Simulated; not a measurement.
# Si: Al on a Si site, part 2 of 4

Aim: put Al on a Si site into a supercell of Si (C2/m host), relax it, and see where its spin, its levels and any extra charge sit.

DFT PBE, scalar-relativistic, plane waves, PAW. The steps go on from the part before.

## (3) Relaxing the defect cell

Atoms within 3.2 Å of the site are nudged at random by about 0.03 Å, and the nearest get small starting moments, so that symmetry and spin can break.

The input, input.yaml:

```yaml
crystal:
  lattice:
    - [-1.0e-06, -7.691861, 0.0]
    - [6.1674, 1.922965, 6.288814]
    - [-7.661131, 1.922965, 6.288814]
  atoms:
    - { symbol: Al, position: [0.218354737, 0.4931311168, 0.3812556232], spin: 0.5 }
    - { symbol: Si, position: [0.468491, 0.992512, 0.881452] }
    - { symbol: Si, position: [0.718491, 0.492512, 0.381452] }
    - { symbol: Si, position: [0.968491, 0.992512, 0.881452] }
    - { symbol: Si, position: [0.031509, 0.007488, 0.118548] }
    - { symbol: Si, position: [0.28015012, 0.5027155601, 0.6213766004], spin: 0.5 }
    - { symbol: Si, position: [0.531509, 0.007488, 0.118548] }
    - { symbol: Si, position: [0.781509, 0.507488, 0.618548] }
    - { symbol: Si, position: [0.163349, 0.885698, 0.767698] }
    - { symbol: Si, position: [0.663349, 0.885698, 0.767698] }
    - { symbol: Si, position: [0.4114298897, 0.3917573711, 0.267138876], spin: 0.5 }
    - { symbol: Si, position: [0.9159245282, 0.3853332858, 0.2683004749], spin: 0.5 }
    - { symbol: Si, position: [0.086651, 0.614302, 0.732302] }
    - { symbol: Si, position: [0.586651, 0.614302, 0.732302] }
    - { symbol: Si, position: [0.336651, 0.114302, 0.232302] }
    - { symbol: Si, position: [0.836651, 0.114302, 0.232302] }
    - { symbol: Si, position: [0.014327, 0.241397, 0.815911] }
    - { symbol: Si, position: [0.514327, 0.241397, 0.815911] }
    - { symbol: Si, position: [0.2651245536, 0.746662136, 0.3155128099], spin: 0.5 }
    - { symbol: Si, position: [0.764327, 0.741397, 0.315911] }
    - { symbol: Si, position: [0.235673, 0.258603, 0.684089] }
    - { symbol: Si, position: [0.735673, 0.258603, 0.684089] }
    - { symbol: Si, position: [0.485673, 0.758603, 0.184089] }
    - { symbol: Si, position: [0.985673, 0.758603, 0.184089] }
    - { symbol: Si, position: [0.146394, 0.019898, 0.565679] }
    - { symbol: Si, position: [0.646394, 0.019898, 0.565679] }
    - { symbol: Si, position: [0.396394, 0.519898, 0.065679] }
    - { symbol: Si, position: [0.896394, 0.519898, 0.065679] }
    - { symbol: Si, position: [0.103606, 0.480102, 0.934321] }
    - { symbol: Si, position: [0.603606, 0.480102, 0.934321] }
    - { symbol: Si, position: [0.353606, 0.980102, 0.434321] }
    - { symbol: Si, position: [0.853606, 0.980102, 0.434321] }
magnetization:
  spin_polarized: true
basis:
  ecutwfc: 420
  fft_grid_basis: typed
kpoints:
  mp_grid: { grid: [2, 2, 1] }
hamiltonian:
  xc: pbe
  pseudopotentials: { kind: paw }
scf:
  occupations: { method: gaussian, width: 0.05 }
output:
  forces: true
  stress: false
  eigenvalues: false
  bader: false
  write_density: false
  volumetric_format: npy
  populations: true
relax:
  adjacent_minimum: "off"
  max_steps: 30
  f_tol: 0.05
```

Run with:

```
$ dft run input.yaml --threads 4 --pin off --max-ram 10240MiB --backend cpu --events-out ev --progress --plain --runs-dir out
```

The log of the run:

```text
settings of this run that can trade accuracy for cost: output.eigenvalues: false. Do not mix this run's numbers with those of runs without the same settings; the input reference describes each key
Warning: RAYON_NUM_THREADS=4 ignored (pool sized by the plan → 4); use --threads N
Engine: dft, aarch64-unknown-linux-gnu
Pseudopotentials: kind: paw
Pseudopotential: Al, paw, valence charge 3, recommended cutoff 420 eV (normal), Al.paw
Pseudopotential: Si, paw, valence charge 4, recommended cutoff 420 eV (normal), Si.paw
Functional definition: PBE
  parameter kappa = 0.804
  parameter beta = 0.06672455060314922
  exchange = pbe_x(kappa = kappa, mu = beta*pi^2/3)
  correlation = pbe_c(beta = beta)
Crystal: 32 atoms, lattice volume = 668.923 Å³
Basis set: ecut = 420 eV, 13067 PW (Γ), exchange–correlation on 108×128×144 points (8 copies of the dense FFT grid, shifted against one another)
Bands: 97, of which v1, the nominal top of the filled ones, is band 64 counted from 1 (63 counted from 0)
Symmetry: 1 space group operations
Space group: P1 (ITA 1), of the structure as read, at distance tolerance 8.7e-5 Å
Magnetic group: BNS 1.1 (UNI 1), of the structure as read, at distance tolerance 8.7e-5 Å
k-points: 4
Non-local potential: Al, projectors of the file, l = 0: 2, l = 1: 2, l = 2: 1
Non-local potential: Si, projectors of the file, l = 0: 2, l = 1: 2, l = 2: 2
PAW form: soft (Blöchl's): semilocal exchange-correlation on the pseudo side does not see the compensation charge
PAW one-centre angular grid: Al, 110 points (default); XC on 64 Gauss nodes
PAW one-centre angular grid: Si, 110 points (default); XC on 64 Gauss nodes
Initial density: superposition of atomic densities (chi_scale 0.1, normalization cell)
Starting moments: Σ|m| = 2.5 μB on 5 of 32 sites
Initial wavefunctions: pseudopotential atomic-orbital guess
Functional: x = pbe(κ = 0.804, μ = 0.2195149727645171), c = pbe(β = 0.06672455060314922)
SCF iter   1: F=—  HF=-20246.938083 eV  |F-HF|=—  |Δ(HF+E_count)|=         —  Δρ=2.32e-2 (↑2.20e-2 ↓2.32e-2)  dr2=1.45e1  dr2_m=1.03e-1  M=0.055 μB ∫|m|=0.620 μB  β_m=0.30  ethr=3.10e-3  ⟨swp⟩=6.6  Hψ=3891  notcnv=0  defer=35
preconditioner: auto → Resta (q_TF=auto, 2.068 Å⁻¹)  ε∞=5.1  [insulator: Δε(μ)=0.095 eV  Ē_g=7.964 eV  σ=0.050 eV  W_gap=0.82  n_scr=106 (ndim 8)  ℏωp=16.2 eV  f_vac=0.000  D(μ)=2.87/eV (n_scr^D=6)  ε∞_Penn≈5.1]
spin=Collinear: Resta preconditioning applied to the charge; magnetization (m = ρ↑ − ρ↓) channel mixes plain (no charge-response kernel on spin).
SCF iter   2: F=—  HF=-20245.447523 eV  |F-HF|=—  |Δ(HF+E_count)|=    1.49e0  Δρ=1.73e-2 (↑1.64e-2 ↓1.73e-2)  dr2=7.98e0  dr2_m=5.63e-2  M=0.013 μB ∫|m|=0.482 μB  β_m=0.30  ethr=3.10e-3  ⟨swp⟩=1.0  Hψ=896  notcnv=0  defer=53
SCF iter   3: F=—  HF=-20243.648971 eV  |F-HF|=—  |Δ(HF+E_count)|=    1.80e0  Δρ=3.40e-3 (↑3.40e-3 ↓2.97e-3)  dr2=3.26e-1  dr2_m=2.95e-2  M=0.003 μB ∫|m|=0.366 μB  β_m=0.30  ethr=3.10e-3  ⟨swp⟩=3.0  Hψ=1050  notcnv=0  defer=53
SCF iter   4: F=—  HF=-20243.668532 eV  |F-HF|=—  |Δ(HF+E_count)|=   1.96e-2  Δρ=2.17e-3 (↑2.09e-3 ↓2.17e-3)  dr2=8.79e-2  dr2_m=1.63e-2  M=0.000 μB ∫|m|=0.284 μB  β_m=0.30  ethr=2.56e-4  ⟨swp⟩=2.5  Hψ=1006  notcnv=0  defer=226
SCF iter   5: F=—  HF=-20243.713158 eV  |F-HF|=—  |Δ(HF+E_count)|=   4.46e-2  Δρ=1.52e-3 (↑1.36e-3 ↓1.52e-3)  dr2=2.06e-2  dr2_m=9.01e-3  M=0.000 μB ∫|m|=0.218 μB  β_m=0.30  ethr=6.92e-5  ⟨swp⟩=2.5  Hψ=946  notcnv=0  defer=226
SCF iter   6: F=—  HF=-20243.740363 eV  |F-HF|=—  |Δ(HF+E_count)|=   2.72e-2  Δρ=9.58e-4 (↑9.58e-4 ↓9.32e-4)  dr2=3.79e-3  dr2_m=5.01e-3  M=0.000 μB ∫|m|=0.170 μB  β_m=0.30  ethr=1.62e-5  ⟨swp⟩=2.0  Hψ=961  notcnv=0  defer=226
SCF iter   7: F=—  HF=-20243.750229 eV  |F-HF|=—  |Δ(HF+E_count)|=   9.87e-3  Δρ=7.05e-4 (↑6.81e-4 ↓7.05e-4)  dr2=1.01e-3  dr2_m=2.81e-3  M=0.000 μB ∫|m|=0.132 μB  β_m=0.30  ethr=2.99e-6  ⟨swp⟩=2.0  Hψ=1170  notcnv=0  defer=226
Mixer restart at iter 7: flushing history
spin-set hold released at iteration 7 (site moments contracting): the magnetisation degrees of freedom join the quasi-Newton model from the next iteration; the mixer history was flushed
SCF iter   8: F=—  HF=-20243.752930 eV  |F-HF|=—  |Δ(HF+E_count)|=   2.70e-3  Δρ=5.27e-4 (↑5.14e-4 ↓5.27e-4)  dr2=4.54e-4  dr2_m=1.59e-3  M=0.000 μB ∫|m|=0.104 μB  β_m=0.65  ethr=7.92e-7  ⟨swp⟩=2.0  Hψ=820  notcnv=0  defer=226
SCF iter   9: F=—  HF=-20243.756780 eV  |F-HF|=—  |Δ(HF+E_count)|=   3.85e-3  Δρ=5.59e-5 (↑5.59e-5 ↓5.46e-5)  dr2=9.72e-6  dr2_m=1.73e-5  M=0.000 μB ∫|m|=0.017 μB  β_m=0.82  ethr=3.58e-7  ⟨swp⟩=3.8  Hψ=1418  notcnv=0  defer=226
SCF iter  10: F=—  HF=-20243.756850 eV  |F-HF|=—  |Δ(HF+E_count)|=   7.04e-5  Δρ=1.25e-5 (↑1.25e-5 ↓1.24e-5)  dr2=9.49e-7  dr2_m=8.60e-7  M=0.000 μB ∫|m|=0.004 μB  β_m=0.91  ethr=7.65e-9  ⟨swp⟩=4.0  Hψ=2245  notcnv=0
SCF iter  11: F=-20243.756855 eV  HF=-20243.756855 eV  |F-HF|=1.27e-7  |Δ(HF+E_count)|=   4.56e-6  Δρ=2.51e-6 (↑2.51e-6 ↓2.36e-6)  dr2=1.71e-7  dr2_m=2.36e-8  M=-0.000 μB ∫|m|=0.001 μB  ethr=7.47e-10  ⟨swp⟩=3.0  Hψ=1822  notcnv=0
WARN: the starting moments were not kept: the SCF closed with an absolute magnetisation of 6.9e-4 μB, where they sum to 2.5 μB in size (5 sites). That is at most 0.1 of that sum. Measured as dr2_m measures the in/out step, that magnetisation stands 5.2e-9 eV from none, at or under the dr2_threshold of 6.3e-5 eV: it is no larger than a step whose dr2_m would equal this threshold. The system may hold no moment; this SCF shows only that its start led to no more than that. To try another start: raise the starting moments (crystal.atoms[].spin, magnetization.per_species, magnetization.initial_magnetization, or on a non-collinear deck that types none of these the spinor_matrix: blocks that start its atoms; where the total moment is fixed, keep their sum and leave initial_magnetization as it is; typed ones take the place of any that the run laid by itself, positive ones on a crystal's lanthanoids without a Hubbard term where scf.initial_density.shell_occupations: [] is typed) or, if the notice of its spin-set hold's release reads "site moments contracting" or "site moments show no strong build", lengthen the hold (scf.mixing.spin_hold: { on: { confirm: 4 } }). Each may lead to a state that holds a moment. A second SCF, from the converged charge density, with the starting moments and any scf.initial_density.shell_occupations laid on it anew, would have followed, and was not run: the deck does not ask for one (magnetization.retry_lost_moments is false, the default). To let it run, set magnetization.retry_lost_moments: true and run the deck again, where that key's refused combinations let it; where memory then withholds it, that run's warning says so.
SCF 1 converged in 11 iterations: F = -20243.756855 eV  dr2 = 1.71e-7
relax step   1: F+E_penalty+E_count = -20243.75685500 eV  Δ(F+E_penalty+E_count) = +0.000e0 eV  max|allowed force component| = 1.291e0 eV/Å  Δτ_max = 0.0000 Å  (11 SCF iters, dr2 threshold 6.25e-5 eV, accepted)
[... 13 lines left out ...]
relax step   2: F+E_penalty+E_count = -20244.00198648 eV  Δ(F+E_penalty+E_count) = -2.451e-1 eV  max|allowed force component| = 2.230e-1 eV/Å  Δτ_max = 0.1065 Å  (5 SCF iters, dr2 threshold 1.00e-4 eV, accepted)
[... 11 lines left out ...]
relax step   3: F+E_penalty+E_count = -20244.01934976 eV  Δ(F+E_penalty+E_count) = -1.736e-2 eV  max|allowed force component| = 1.303e-1 eV/Å  Δτ_max = 0.0510 Å  (6 SCF iters, dr2 threshold 3.11e-6 eV, accepted)
[... 10 lines left out ...]
relax step   4: F+E_penalty+E_count = -20244.02293126 eV  Δ(F+E_penalty+E_count) = -3.581e-3 eV  max|allowed force component| = 1.632e-2 eV/Å  Δτ_max = 0.0203 Å  (6 SCF iters, accepted)
SCF converged after 6 iterations
Magnetization: 0.0000 μB (63.5000 up, 63.5000 down)
Absolute magnetization: 0.0000 μB (∫|ρ↑−ρ↓|, with the PAW one-centre terms)
Spin contamination: 0.0000 ħ² per cell (⟨S²⟩ above its minimum at these occupations)
Per-site moments (μB) at R_I (Å): [(5.104537920282307e-7, 0.9864210411767257), (3.311384961306758e-8, 0.95933501783349), (-3.480146448421304e-8, 0.9654235866034931), (-1.3152638049669264e-7, 0.96297140656537), (3.90828157936886e-8, 0.96297140656537), (-3.382556020064046e-7, 0.962976749713446), (1.2395262563448328e-7, 0.9584248454124258), (1.1996801771084636e-10, 0.9660981351271908), (-5.434185403570442e-8, 0.9792009754045777), (-5.164090063016071e-8, 0.9755872783903826), (-6.99616929864121e-8, 0.9633918514508851), (8.336509956787824e-8, 0.966001166782543), (2.6223822178320165e-8, 0.9728036362473124), (7.099185414178026e-8, 0.970620863239865), (-4.828202474907629e-8, 0.9633918514508851), (-6.32122598554242e-8, 0.966001166782543), (-2.959526426813902e-9, 0.9608041869049765), (3.015010446600819e-8, 0.9606875553178126), (-1.918357763968143e-7, 0.9549789170045838), (1.6890408115789085e-8, 0.963888555373697), (-6.446701648920709e-9, 0.9606875553178126), (3.536798350011215e-9, 0.9608041869049765), (-1.9023608292059263e-8, 0.9584248454124258), (-2.9686701962551655e-9, 0.9638126992332485), (3.931417351815637e-8, 0.9650203597109347), (1.0453585507277476e-8, 0.9617629335413586), (-5.050895918935068e-9, 0.9599028960603234), (-2.1108947967092476e-8, 0.9583893792996444), (-1.8125814195667195e-8, 0.9609312326023088), (5.82396232836422e-8, 0.9583893792996444), (4.523129340497451e-8, 0.9549789170045838), (1.6866342096649222e-8, 0.963888555373697)]
Free energy (F): -20244.022931 eV
Harris-Foulkes:  -20244.022931 eV  (|F-HF|=9.47e-9)
Internal energy: -20244.022931 eV  (E = F + TS)
E sigma→0 (E₀):  -20244.022931 eV
Entropy (-TS):   -0.000000 eV (-0.000 meV/atom)
Fermi energy:    5.758718 eV
--- Per-component energies (eV) ---
  E_band       = 95.571225
  E_kinetic    = 1273.533357
  E_local      = -1120.449504  (includes V_loc(G=0)·N_el)
  E_nonlocal   = 816.209954
  E_hartree    = 341.443701
  E_xc         = -1749.022793
  E_vxc        = -1475.829462  (∫ρ·V_xc dr)
  E_paw        = -16364.077243  (= ΣΔE_a)
  E_vpaw       = -80.780903  (= ΣTr[D̂ρ^β])
  E_aug_tail   = 0.000186  (compensation charges beyond the density's cutoff)
  E_ewald      = -3441.660590
  E_smearing   = -0.000000  (= −TS)
  E_closure    = 0.000000  (closes the sum)
  Σ components = -20244.022931   (vs F -20244.022931, Δ=0.00e0)
--- Forces (eV/Å), atoms counted from 1 ---
  atom   1  Al    -0.00309979     0.00187786    -0.00702719
  atom   2  Si    -0.00306755    -0.00668667    -0.00534626
  atom   3  Si    -0.00479865    -0.00159319    -0.00353318
  atom   4  Si     0.00133016     0.00673861    -0.00156495
  atom   5  Si    -0.00098148    -0.00542946    -0.00152520
  atom   6  Si    -0.00215905    -0.00235175    -0.00704991
  atom   7  Si    -0.00577687     0.00523085    -0.00575114
  atom   8  Si    -0.00280032     0.00449985     0.00757693
  atom   9  Si    -0.00330207    -0.00426747    -0.00308392
  atom  10  Si    -0.00436680     0.00429346    -0.00294286
  atom  11  Si     0.00320868     0.00448092     0.01164344
  atom  12  Si     0.00073374    -0.00689997     0.01178499
  atom  13  Si     0.00117687    -0.00547394    -0.00504531
  atom  14  Si     0.00599543     0.00233731    -0.00197339
  atom  15  Si     0.00222116    -0.00182261    -0.00563327
  atom  16  Si     0.00962462     0.00247403    -0.00143169
  atom  17  Si     0.00029266     0.00007915    -0.00013374
  atom  18  Si    -0.00062606    -0.00062003     0.00006991
  atom  19  Si    -0.00199768     0.00242242     0.00746568
  atom  20  Si    -0.00372518    -0.00113040    -0.00139265
  atom  21  Si     0.01632261     0.00253963     0.01037049
  atom  22  Si     0.00896554    -0.00016723    -0.00750399
  atom  23  Si    -0.00231319    -0.00008762     0.00525258
  atom  24  Si    -0.00734089     0.00249266     0.00073583
  atom  25  Si    -0.00093014    -0.00117242     0.01095755
  atom  26  Si    -0.00525476     0.00075927     0.00912917
  atom  27  Si     0.00398123     0.00083875    -0.00007821
  atom  28  Si    -0.00154165    -0.00374238    -0.00432893
  atom  29  Si     0.00229419     0.00706762    -0.00503617
  atom  30  Si     0.00169237    -0.00611733    -0.00200682
  atom  31  Si    -0.00284427    -0.00437235    -0.00193657
  atom  32  Si    -0.00090290     0.00380351    -0.00064932
  max |Σ_I F_I| component: 1.19e-5 eV/Å
--- Relaxed structure (4 steps of the walk, 4 accepted, 0 SCFs on fresh bases) ---
  F+E_penalty+E_count = -20244.02293126 eV   max|allowed force component| = 1.632e-2 eV/Å
  atoms:
    - { symbol: Al, position: [0.2180168552510764, 0.4861988022714168, 0.3866611059504182] }
    - { symbol: Si, position: [0.4673874211749618, 0.9913985994924135, 0.8791396113246035] }
    - { symbol: Si, position: [0.7173861644003072, 0.4919393020073197, 0.38090595598395555] }
    - { symbol: Si, position: [0.9677844919174399, 0.9936486611973707, 0.8807007789841353] }
    - { symbol: Si, position: [0.030851130917056938, 0.006307417812771367, 0.11695227589521649] }
    - { symbol: Si, position: [0.2861900881271249, 0.5130724284545416, 0.6288530524213611] }
    - { symbol: Si, position: [0.5290938550219976, 0.00013767596401510762, 0.11433387547411741] }
    - { symbol: Si, position: [0.7825318860751813, 0.5086348596522504, 0.6180399371407986] }
    - { symbol: Si, position: [0.16200590649174518, 0.8873289117267312, 0.7654684094718075] }
    - { symbol: Si, position: [0.6639349082852228, 0.8865574971114613, 0.7657928117315689] }
    - { symbol: Si, position: [0.4147454602300321, 0.3800569908891816, 0.26090030111522877] }
    - { symbol: Si, position: [0.904752617892797, 0.3781534266433858, 0.26367220983500206] }
    - { symbol: Si, position: [0.08684406062988015, 0.6169260516646499, 0.73630664547382] }
    - { symbol: Si, position: [0.5907804605971949, 0.6172273368247889, 0.7350626702995704] }
    - { symbol: Si, position: [0.3389966717424768, 0.11426115136573335, 0.2273557240987138] }
    - { symbol: Si, position: [0.831451764875159, 0.11170265411537963, 0.22908434225589674] }
    - { symbol: Si, position: [0.013723715093071909, 0.24295650213608594, 0.8172338299141471] }
    - { symbol: Si, position: [0.5159058441068347, 0.2421834610915199, 0.8172904117492876] }
    - { symbol: Si, position: [0.26537588163809656, 0.7441760923819187, 0.32280974856929356] }
    - { symbol: Si, position: [0.7636703108642522, 0.740606997381813, 0.3149489432521881] }
    - { symbol: Si, position: [0.23797645057689312, 0.2625339441829155, 0.6885082520445098] }
    - { symbol: Si, position: [0.736638709377554, 0.25999729713176606, 0.684845843230232] }
    - { symbol: Si, position: [0.48167296127837056, 0.7557726489981432, 0.18544782554660574] }
    - { symbol: Si, position: [0.9892676971748253, 0.7588335160971282, 0.1857455047022287] }
    - { symbol: Si, position: [0.1470489535005282, 0.023492640413132704, 0.5649891449226008] }
    - { symbol: Si, position: [0.645783800172085, 0.020196270947119455, 0.5646956796351559] }
    - { symbol: Si, position: [0.39641148370858265, 0.5169073532238513, 0.0647576402887731] }
    - { symbol: Si, position: [0.8951092750529585, 0.5164117510454158, 0.06896394919795534] }
    - { symbol: Si, position: [0.10294192029224247, 0.48328382756401883, 0.9361886726810285] }
    - { symbol: Si, position: [0.6071928377685609, 0.4850393124354665, 0.9336123133905706] }
    - { symbol: Si, position: [0.35481728451639316, 0.9882416775571832, 0.43069278840077885] }
    - { symbol: Si, position: [0.853667959749097, 0.9826214100191113, 0.4323171294184324] }
--- Löwdin populations: 32 sites ---
  site symbol       q [e]    m [muB]
     0     Al      2.8793     0.0000
     1     Si      3.9553     0.0000
     2     Si      3.9267    -0.0000
     3     Si      3.9570    -0.0000
     4     Si      3.9547     0.0000
     5     Si      4.0661    -0.0000
     6     Si      3.9596     0.0000
     7     Si      3.9568    -0.0000
     8     Si      3.9431    -0.0000
     9     Si      3.9423    -0.0000
    10     Si      4.0293    -0.0000
    11     Si      4.0362     0.0000
    12     Si      3.9320     0.0000
    13     Si      3.9390     0.0000
    14     Si      3.9331    -0.0000
    15     Si      3.9328    -0.0000
    16     Si      3.9705     0.0000
    17     Si      3.9694     0.0000
    18     Si      4.0576    -0.0000
    19     Si      3.9603     0.0000
    20     Si      3.9553    -0.0000
    21     Si      3.9663     0.0000
    22     Si      3.9527    -0.0000
    23     Si      3.9551     0.0000
    24     Si      3.9507     0.0000
    25     Si      3.9496     0.0000
    26     Si      3.9468    -0.0000
    27     Si      3.9441    -0.0000
    28     Si      3.9455    -0.0000
    29     Si      3.9447     0.0000
    30     Si      3.9500     0.0000
    31     Si      3.9527     0.0000
  spilling = 0.010121 (of n_electrons = 127.000000)
settings of this run that can trade accuracy for cost: output.eigenvalues: false. Do not mix this run's numbers with those of runs without the same settings; the input reference describes each key
```

Run time: 31 s. Hardware: 4 threads of Arm Neoverse V2, shared host; peak memory 1.9 GiB.

```tsv
step	energy from step 1 (eV)	largest force component (eV/Å)
1	0.000	1.291
2	-0.245	0.223
3	-0.262	0.130
4	-0.266	0.016
```

(Continued in part 3 of 4.)
